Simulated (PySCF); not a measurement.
# AsH3 (arsine): BHLYP/cc-pVTZ

What is the vertical singlet–triplet gap of AsH3 (arsine) at BHLYP/cc-pVTZ? Input form: a Python script.

Program for the calculation: PySCF 2.14.0.

1 further run of the same task is left out (set aside as unsound or not needed). Runs told in other sessions of the task aren't counted.

**What was measured.**

From NIST CCCBDB, for the gas: dipole moment 0.2 D.

The runs below are set against these values where they give the same quantity.

### Step 1. The system as given

AsH3 has 4 atoms, charge 0, and is taken as a singlet. SMILES: `[AsH3]`. The shape is that of a PBE0-D4/def2-TZVP optimisation.

Bond lengths: As1–H2 1.522 Å, As1–H3 1.522 Å, As1–H4 1.522 Å. Angles: H2–As1–H3 92.0°, H2–As1–H4 92.0°, H3–As1–H4 92.0°.

### Step 2. The energy at BHLYP/cc-pVTZ

File input.py:

```python
from pyscf import gto, dft

mol = gto.M(
    atom='As -0.215800 0.487600 -0.346000; H 0.349900 0.630300 1.059400; H -1.068000 -0.705500 0.061100; H 0.933900 -0.412500 -0.774500',
    verbose=3,
    basis='cc-pvtz',
    max_memory=1860,
)

calc0 = dft.RKS(mol, xc='bhandhlyp')
calc0.conv_tol = 1e-10
calc0.grids.level = 5
calc0.kernel()
if not calc0.converged:
    calc0 = calc0.newton().run(calc0.mo_coeff, calc0.mo_occ)

energy = calc0.e_tot
print('Final energy', energy)
```

Launch:

```
$ OMP_NUM_THREADS=1 python input.py
```

Standard output:

```text
converged SCF energy = -2237.68497328081
Final energy -2237.6849732808146
```

It took 6.6 s on 1 thread of Arm Neoverse V2, shared host; peak memory 0.4 GiB.

### Step 3. The triplet at the same level

File calc.py:

```python
from pyscf import gto, dft

molecule = gto.M(
    atom='''
As      -0.215800       0.487600      -0.346000
H        0.349900       0.630300       1.059400
H       -1.068000      -0.705500       0.061100
H        0.933900      -0.412500      -0.774500
''',
    charge=0,
    max_memory=1860,
    verbose=4,
    basis='cc-pvtz',
    spin=2,
)

calc0 = dft.UKS(molecule, xc='bhandhlyp')
calc0.conv_tol = 1e-10
calc0.grids.level = 5
calc0.kernel()
if not calc0.converged:
    calc0 = calc0.newton().run(calc0.mo_coeff, calc0.mo_occ)

etot = calc0.e_tot
print('E(%s) = %.9f' % ('BHLYP', etot))
```

Launch:

```
$ OMP_NUM_THREADS=1 python calc.py
```

Standard output:

```text
PySCF version 2.14.0

[INPUT] num. atoms = 4
[INPUT] num. electrons = 36
[INPUT] charge = 0
[INPUT] spin (= nelec alpha-beta = 2S) = 2
[INPUT] symmetry False subgroup None
[INPUT] Mole.unit = angstrom
[INPUT] Symbol           X                Y                Z      unit          X                Y                Z       unit  Magmom
[INPUT]  1 As    -0.215800000000   0.487600000000  -0.346000000000 AA   -0.407802897681   0.921430458338  -0.653845239100 Bohr   0.0
[INPUT]  2 H      0.349900000000   0.630300000000   1.059400000000 AA    0.661215170985   1.191094376313   2.001975856364 Bohr   0.0
[INPUT]  3 H     -1.068000000000  -0.705500000000   0.061100000000 AA   -2.018227501035  -1.333201780881   0.115462266211 Bohr   0.0
[INPUT]  4 H      0.933900000000  -0.412500000000  -0.774500000000 AA    1.764815227731  -0.779512026383  -1.463592883476 Bohr   0.0

[... 55 lines left out ...]
[... the frontier-level lines of each cycle are left out ...]
[... 23 lines left out ...]
[... 23 lines left out ...]
[... 23 lines left out ...]
[... 23 lines left out ...]
[... 23 lines left out ...]
[... 23 lines left out ...]
[... 5 lines left out ...]

cycle= 28 E= -2237.46473945182  delta_E= -3.81e-09  |g|= 3.75e-05  |ddm|= 0.0114


cycle= 29 E= -2237.46473945237  delta_E= -5.44e-10  |g|= 1.01e-05  |ddm|= 0.00209


cycle= 30 E= -2237.46473945228  delta_E= 8.82e-11  |g|= 1.05e-06  |ddm|= 0.00173


Extra cycle  E= -2237.46473945225  delta_E= 2.59e-11  |g|= 6.11e-07  |ddm|= 2.6e-06
converged SCF energy = -2237.46473945225  <S^2> = 2.0080262  2S+1 = 3.005346
E(BHLYP) = -2237.464739452
```

Run time: 31 s. Hardware: 1 thread of Arm Neoverse V2, shared host; peak memory 0.42 GiB.

### Step 4. Results

Level: BHLYP/cc-pVTZ.

| quantity | value |
| --- | --- |
| singlet: total energy | -2237.68497 Eh |
| singlet: dipole moment | 0.31 D |
| singlet: HOMO energy | -8.85 eV |
| singlet: LUMO energy | 1.40 eV |
| singlet: HOMO–LUMO gap | 10.25 eV |
| triplet: total energy | -2237.46474 Eh |
| triplet: dipole moment | 0.19 D |
| triplet: HOMO energy (highest over α and β) | -2.99 eV |
| triplet: ⟨S²⟩ | 2.008 |
| vertical energy of the triplet above the singlet | 5.993 eV |

At this shape the triplet lies 5.99 eV (138 kcal/mol) above the singlet. At BHLYP/cc-pVTZ: Experiment gives 0.20 D for the dipole moment (NIST CCCBDB), so the computed value is 0.11 D (54 %) too high.
